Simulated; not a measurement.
# Ag5Pb2O6 (P-31m): from the first guess to the electronic structure

Aim: bring Ag5Pb2O6 (P-31m) to zero pressure, then compute its bands, density of states and charges.

Computed with an electronic-structure code (DFT r²SCAN, scalar-relativistic, plane waves, PAW (the target; the first runs use scalar-relativistic PBE), unless a step's input says otherwise).

**The experiment to reproduce.**

From “Non-linear Temperature Dependence of Resistivity in Single Crystalline Ag5Pb2O6”, 2004, arxiv:cond-mat/0409184, for a powder of Ag5Pb2O6: lattice constant a 5.9324 ± 0.0003 Å; lattice constant c 6.4105 ± 0.0004 Å.

How close the calculation comes is told below.

**1. The system as given**

Symmetry: P-31m, No. 162, trigonal system. Conventional cell: a = 5.941 Å, b = 5.941 Å, c = 6.435 Å, α = 90.00°, β = 90.00°, γ = 120.00°. Ag (site symmetry 3m) is surrounded by 3 O at 2.30 Å. Ag (site symmetry 2/m) has 2 O at 2.12 Å as nearest neighbours. Pb (site symmetry 32) is surrounded by 6 O at 2.22 Å. O (site symmetry m) is surrounded by 2 Ag at 2.12 to 2.30 Å and 2 Pb at 2.22 Å.

Structure file:

```cif
data_structure
_symmetry_space_group_name_H-M 'P-31m'
_symmetry_Int_Tables_number 162
_cell_length_a 5.9405
_cell_length_b 5.9405
_cell_length_c 6.4349
_cell_angle_alpha 90.000
_cell_angle_beta 90.000
_cell_angle_gamma 120.000
_cell_volume 196.66
loop_
_atom_site_label
_atom_site_type_symbol
_atom_site_symmetry_multiplicity
_atom_site_Wyckoff_symbol
_atom_site_fract_x
_atom_site_fract_y
_atom_site_fract_z
_atom_site_occupancy
Ag1 Ag 2 e 0.00000 0.00000 0.24120 1
Ag2 Ag 3 f 0.50000 0.00000 0.00000 1
Pb1 Pb 2 d 0.66667 0.33333 0.50000 1
O1 O 6 k 0.62085 0.00000 0.68920 1
```

**2. Relaxing cell and atoms (PBE, 4×4×4 mesh)**

Contents of input.yaml:

```yaml
crystal:
  lattice:
    - [5.9405, 0.0, 0.0]
    - [-2.97025, 5.1446239112, 0.0]
    - [0.0, 0.0, 6.4349]
  atoms:
    - { symbol: Ag, position: [0.0, 0.0, 0.2412] }
    - { symbol: Ag, position: [0.0, 0.0, 0.7588] }
    - { symbol: Ag, position: [0.5, 0.0, 0.0] }
    - { symbol: Ag, position: [0.0, 0.5, 0.0] }
    - { symbol: Ag, position: [0.5, 0.5, 0.0] }
    - { symbol: Pb, position: [0.6666666667, 0.3333333333, 0.5] }
    - { symbol: Pb, position: [0.3333333333, 0.6666666667, 0.5] }
    - { symbol: O, position: [0.62085, 0.0, 0.6892] }
    - { symbol: O, position: [0.0, 0.62085, 0.6892] }
    - { symbol: O, position: [0.37915, 0.37915, 0.6892] }
    - { symbol: O, position: [0.0, 0.37915, 0.3108] }
    - { symbol: O, position: [0.37915, 0.0, 0.3108] }
    - { symbol: O, position: [0.62085, 0.62085, 0.3108] }
basis:
  ecutwfc: 420
  ecutrho_ratio: 4
kpoints:
  mp_grid: { grid: [4, 4, 4] }
hamiltonian:
  xc: pbe
scf:
  occupations: { method: gaussian, width: 0.05 }
output:
  forces: true
  stress: true
  eigenvalues: true
relax:
  f_tol: 0.03
  max_steps: 60
  cell: { stress_tol: 0.3 }
```

Started as:

```
> dft run input.yaml --threads 4 --pin off --max-ram 10240MiB --backend cpu --events-out ev --progress --plain --runs-dir out
```

Standard output:

```text
Warning: RAYON_NUM_THREADS=4 ignored (pool sized by the plan → 4); use --threads N
Engine: dft, aarch64-unknown-linux-gnu
Pseudopotentials: kind: paw
Pseudopotential: Ag, paw, valence charge 19, recommended cutoff 420 eV (normal), Ag.paw
Pseudopotential: Pb, paw, valence charge 14, recommended cutoff 420 eV (normal), Pb.paw
Pseudopotential: O, paw, valence charge 6, recommended cutoff 420 eV (normal), O.paw
Functional definition: PBE
  parameter kappa = 0.804
  parameter beta = 0.06672455060314922
  exchange = pbe_x(kappa = kappa, mu = beta*pi^2/3)
  correlation = pbe_c(beta = beta)
Crystal: 13 atoms, lattice volume = 196.661 Å³
Basis set: ecut = 420 eV, 3861 PW (Γ), exchange–correlation on 80×80×90 points (8 copies of the dense FFT grid, shifted against one another)
Bands: 96, of which v1, the nominal top of the filled ones, is band 80 counted from 1 (79 counted from 0)
Symmetry: 12 space group operations
Space group: P-31m (ITA 162), of the structure as read, at distance tolerance 5.8e-5 Å
k-points: 13 of 64
Non-local potential: Ag, projectors of the file, l = 0: 3, l = 1: 2, l = 2: 2, l = 3: 1
Non-local potential: Pb, projectors of the file, l = 0: 2, l = 1: 2, l = 2: 2, l = 3: 2
Non-local potential: O, projectors of the file, l = 0: 2, l = 1: 2, l = 2: 1
PAW form: soft (Blöchl's): semilocal exchange-correlation on the pseudo side does not see the compensation charge
PAW one-centre angular grid: Ag, 590 points (default); XC on 64 Gauss nodes
PAW one-centre angular grid: Pb, 590 points (default); XC on 64 Gauss nodes
PAW one-centre angular grid: O, 110 points (default); XC on 64 Gauss nodes
Initial density: superposition of atomic densities (neutral atoms: chi_scale 0, normalization atom), corrected by the library's trained network
Initial wavefunctions: pseudopotential atomic-orbital guess
Functional: x = pbe(κ = 0.804, μ = 0.2195149727645171), c = pbe(β = 0.06672455060314922)
SCF iter   1: F=—  HF=-65161.175739 eV  |F-HF|=—  |Δ(HF+E_count)|=         —  Δρ=3.19e-3  dr2=2.63e-2  ethr=1.77e-3  ⟨swp⟩=6.0  Hψ=4723  notcnv=0  defer=3
preconditioner: auto → LDOS  [insulator: Δε(μ)=0.262 eV  Ē_g=12.592 eV  σ=0.050 eV  W_gap=0.78  n_scr=70 (ndim 8)  ℏωp=28.9 eV  f_vac=0.011  D(μ)=2.59/eV (n_scr^D=8)  ε∞_Penn≈6.3  β→1.0]
SCF iter   2: F=—  HF=-65161.177808 eV  |F-HF|=—  |Δ(HF+E_count)|=   2.07e-3  Δρ=2.51e-3  dr2=1.65e-2  ethr=1.65e-5  ⟨swp⟩=2.2  Hψ=2356  notcnv=0  defer=132
preconditioner: auto → Resta (q_TF=auto, 2.633 Å⁻¹)  ε∞=6.2  [insulator: Δε(μ)=0.254 eV  Ē_g=12.610 eV  σ=0.050 eV  W_gap=0.79  n_scr=70 (ndim 8)  ℏωp=28.9 eV  f_vac=0.007  D(μ)=2.61/eV (n_scr^D=8)  ε∞_Penn≈6.2  β→0.5]
SCF iter   3: F=—  HF=-65161.172720 eV  |F-HF|=—  |Δ(HF+E_count)|=   5.09e-3  Δρ=5.12e-4  dr2=3.43e-4  ethr=1.03e-5  ⟨swp⟩=2.0  Hψ=1701  notcnv=0  defer=132
SCF iter   4: F=—  HF=-65161.172839 eV  |F-HF|=—  |Δ(HF+E_count)|=   1.19e-4  Δρ=1.32e-4  dr2=3.03e-5  ethr=2.16e-7  ⟨swp⟩=2.0  Hψ=1679  notcnv=0  defer=132
SCF iter   5: F=—  HF=-65161.172833 eV  |F-HF|=—  |Δ(HF+E_count)|=   6.43e-6  Δρ=4.60e-5  dr2=4.55e-6  ethr=1.90e-8  ⟨swp⟩=2.0  Hψ=1968  notcnv=0  defer=132
SCF iter   6: F=—  HF=-65161.172835 eV  |F-HF|=—  |Δ(HF+E_count)|=   2.72e-6  Δρ=1.11e-5  dr2=1.76e-7  ethr=2.86e-9  ⟨swp⟩=2.0  Hψ=1766  notcnv=0  defer=132
SCF iter   7: F=-65161.172836 eV  HF=-65161.172836 eV  |F-HF|=1.40e-8  |Δ(HF+E_count)|=   1.72e-7  Δρ=3.88e-6  dr2=2.58e-8  ethr=6.29e-11  ⟨swp⟩=10.5  Hψ=6325  notcnv=0
SCF 1 converged in 7 iterations: F = -65161.172836 eV  dr2 = 2.58e-8
relax step   1: F+E_penalty+E_count = -65161.17283552 eV  Δ(F+E_penalty+E_count) = +0.000e0 eV  max|allowed force component| = 3.386e-1 eV/Å  Δτ_max = 0.0000 Å  P = +5.625 GPa  Ω = 196.661 Å³  (7 SCF iters, dr2 threshold 1.00e-7 eV, accepted)
[... 13 lines left out ...]
relax step   2: F+E_penalty+E_count = -65161.34647126 eV  Δ(F+E_penalty+E_count) = -1.736e-1 eV  max|allowed force component| = 2.842e-2 eV/Å  Δτ_max = 0.0530 Å  P = -0.872 GPa  Ω = 208.023 Å³  energy of the carried Pulay correction = -2.759e-2 eV  (6 SCF iters, dr2 threshold 1.30e-6 eV, accepted)
[... 10 lines left out ...]
relax step   3: F+E_penalty+E_count = -65161.35677277 eV  Δ(F+E_penalty+E_count) = -1.030e-2 eV  max|allowed force component| = 3.243e-2 eV/Å  Δτ_max = 0.0209 Å  P = -0.156 GPa  Ω = 206.439 Å³  energy of the carried Pulay correction = -2.383e-2 eV  (5 SCF iters, dr2 threshold 1.30e-6 eV, accepted)
[... 9 lines left out ...]
relax step   4: F+E_penalty+E_count = -65161.35790743 eV  Δ(F+E_penalty+E_count) = -1.135e-3 eV  max|allowed force component| = 1.097e-2 eV/Å  Δτ_max = 0.0036 Å  P = +0.001 GPa  Ω = 206.106 Å³  energy of the carried Pulay correction = -2.304e-2 eV  (5 SCF iters, dr2 threshold 6.57e-8 eV, accepted)
[... 11 lines left out ...]
relax step   5: F+E_penalty+E_count = -65161.38721344 eV  Δ(F+E_penalty+E_count) = -2.931e-2 eV  max|allowed force component| = 1.099e-2 eV/Å  Δτ_max = 0.0000 Å  P = +0.205 GPa  Ω = 206.106 Å³  stress off target by 2.68e-1 GPa  SCF on the basis re-selected at this cell (its energy is not comparable with the rows above)  (6 SCF iters)
basis re-selected at this cell: Δ(F+E_penalty+E_count) = -2.931e-2 eV, ΔP = +0.204 GPa vs the last step (what re-selecting the basis moved, of the pressure what is left beyond the Pulay correction that the steps carried, after the strain that the cell walked since its last selection, with what the two solves' SCF thresholds leave and, on support functions, any second-order correction that the steps lacked; it is no measure of the basis error at this ecutwfc). The dense FFT grid was sized anew with the basis: this SCF ran on 45×45×45 points, the steps before it on 40×40×45, so part of this shift can come from that change (see relax.cell in the input reference). This SCF's stress stands 2.68e-1 GPa from its target on what of the cell is left free (relax.cell.stress_tol is 3.00e-1 GPa) and its largest allowed force component is 1.10e-2 eV/Å (relax.f_tol is 3.00e-2 eV/Å): within both
SCF converged after 6 iterations
Free energy (F): -65161.387213 eV
Harris-Foulkes:  -65161.387213 eV  (|F-HF|=3.20e-10)
Internal energy: -65161.384070 eV  (E = F + TS)
E sigma→0 (E₀):  -65161.385642 eV
Entropy (-TS):   -0.003144 eV (-0.242 meV/atom)
Fermi energy:    11.074091 eV
--- Per-component energies (eV) ---
  E_band       = -1651.105854
  E_kinetic    = 4253.643327
  E_local      = -17635.974072  (includes V_loc(G=0)·N_el)
  E_nonlocal   = 1406.194283
  E_hartree    = 7640.665229
  E_xc         = -1793.700715
  E_vxc        = -1985.339590  (∫ρ·V_xc dr)
  E_paw        = -41288.422377  (= ΣΔE_a)
  E_vpaw       = -2970.974622  (= ΣTr[D̂ρ^β])
  E_aug_tail   = 0.015618  (compensation charges beyond the density's cutoff)
  E_ewald      = -17743.805361
  E_smearing   = -0.003144  (= −TS)
  E_closure    = 0.000000  (closes the sum)
  Σ components = -65161.387213   (vs F -65161.387213, Δ=0.00e0)
--- Forces (eV/Å), atoms counted from 1 ---
  atom   1  Ag    -0.00000000    -0.00000000     0.00308296
  atom   2  Ag     0.00000000    -0.00000000    -0.00308296
  atom   3  Ag    -0.00000000     0.00000000     0.00000000
  atom   4  Ag     0.00000000    -0.00000000     0.00000000
  atom   5  Ag    -0.00000000    -0.00000000     0.00000000
  atom   6  Pb    -0.00000000    -0.00000000     0.00000000
  atom   7  Pb     0.00000000     0.00000000     0.00000000
  atom   8  O     -0.00559191     0.00000000     0.01098791
  atom   9  O      0.00279596    -0.00484274     0.01098791
  atom  10  O      0.00279596     0.00484274     0.01098791
  atom  11  O     -0.00279596     0.00484274    -0.01098791
  atom  12  O      0.00559191    -0.00000000    -0.01098791
  atom  13  O     -0.00279596    -0.00484274    -0.01098791
  max |Σ_I F_I| component: 1.91e-17 eV/Å
--- Stress (GPa, compression-positive) ---
        0.268476       0.000000      -0.000000
        0.000000       0.268476      -0.000000
       -0.000000      -0.000000       0.077494
  P = ⅓ Tr σ = 0.2048 GPa (2.048 kbar)
--- Band table (eV; the first three rows and the last of 13) ---
  k-point 0: bands = ["-80.2328", "-80.2285", "-80.2285", "-79.5557", "-79.5537", "-43.7727", "-43.7533", "-43.7533", "-43.7478", "-43.7190", "-43.7190", "-43.6858", "-43.6858", "-43.6772", "-43.1681", "-43.1348", "-43.0287", "-43.0287", "-43.0260", "-43.0260", "-7.8386", "-7.5680", "-7.5680", "-7.4115", "-7.4115", "-6.9556", "-5.4720", "-5.4112", "-5.4112", "-5.3771", "-5.3771", "-5.3439", "-5.0986", "-5.0986", "-4.4093", "-4.4093", "2.3864", "3.0172", "5.1420", "5.1420", "5.2594", "5.7981", "6.1314", "6.1408", "6.1408", "6.4035", "6.4035", "6.4213", "6.4213", "6.9833", "7.0374", "7.0980", "7.0980", "7.2750", "7.2750", "7.5425", "7.5697", "7.5697", "7.7176", "7.7176", "7.7884", "7.8344", "7.9079", "7.9079", "8.0449", "8.2059", "8.2059", "8.5186", "8.5872", "8.5872", "8.7562", "8.7562", "9.1840", "9.2546", "9.2839", "9.2839", "9.8293", "9.8293", "10.1694", "10.1694", "11.7651", "13.4093", "13.6327", "14.0450", "15.2465", "15.2465", "15.4910", "15.6361", "16.4473", "16.4473", "17.6537", "17.9721", "17.9721", "18.4611", "18.4611", "18.7957"]
[... 3 lines left out ...]
--- Relaxed structure (4 steps of the walk, 4 accepted, 1 SCFs on fresh bases) ---
  F+E_penalty+E_count = -65161.38721344 eV   max|allowed force component| = 1.099e-2 eV/Å   (the final SCF, on the basis selected at the relaxed cell)
  cell:  # Å, volume = 206.1061 Å³
    - [6.0506711204879595, -7.869563892242606e-34, -2.544492325158442e-32]
    - [-3.0253355602439798, 5.240034900287427, 1.272246162579221e-32]
    - [-2.756258507387013e-32, 0.0, 6.500594826456818]
  atoms:
    - { symbol: Ag, position: [-4.676442458204957e-20, -2.6140447152848748e-20, 0.22915440267582252] }
    - { symbol: Ag, position: [-4.676442458203909e-20, -2.6140447152848146e-20, 0.7708455973241775] }
    - { symbol: Ag, position: [0.49999999999999994, -2.614044715284763e-20, -1.5962371396704296e-34] }
    - { symbol: Ag, position: [2.7755575615628914e-17, 0.5, -1.7105694144590052e-49] }
    - { symbol: Ag, position: [0.5, 0.5, 1.7105694144590052e-49] }
    - { symbol: Pb, position: [0.6666666666666666, 0.3333333333333333, 0.49999999999999994] }
    - { symbol: Pb, position: [0.3333333333333333, 0.6666666666666667, 0.49999999999999994] }
    - { symbol: O, position: [0.6237931221153817, -2.6140447152848944e-20, 0.6930777982446581] }
    - { symbol: O, position: [5.551115123125783e-17, 0.6237931221153818, 0.6930777982446581] }
    - { symbol: O, position: [0.37620687788461815, 0.3762068778846181, 0.6930777982446581] }
    - { symbol: O, position: [-5.551115123125783e-17, 0.3762068778846181, 0.30692220175534185] }
    - { symbol: O, position: [0.3762068778846182, -2.6140447152848044e-20, 0.30692220175534185] }
    - { symbol: O, position: [0.6237931221153818, 0.6237931221153818, 0.30692220175534185] }
```

Run time: 23 s. Hardware: 4 threads of Arm Neoverse V1, shared host; peak memory 0.83 GiB.

Relaxation path:

| step | energy from step 1 (meV/atom) | largest force component (eV/Å) | pressure (GPa) | volume (Å³/atom) |
| --- | --- | --- | --- | --- |
| 1 | 0.0 | 0.339 | 5.63 | 15.128 |
| 2 | -13.4 | 0.028 | -0.87 | 16.002 |
| 3 | -14.1 | 0.032 | -0.16 | 15.880 |
| 4 | -14.2 | 0.011 | 0.00 | 15.854 |
| 5 | -16.5 | 0.011 | 0.20 | 15.854 |

Step 1 is the start. Step 5 repeats the geometry before it on a plane-wave basis chosen anew for the final cell, which shifts the energy by -2.3 meV/atom. The run keeps the 12 symmetry operations that it found, so it can't reach a distortion that breaks them.

This gives: volume 15.854 Å³/atom, pressure 0.20 GPa, no gap.

[end of part 1 of 4]
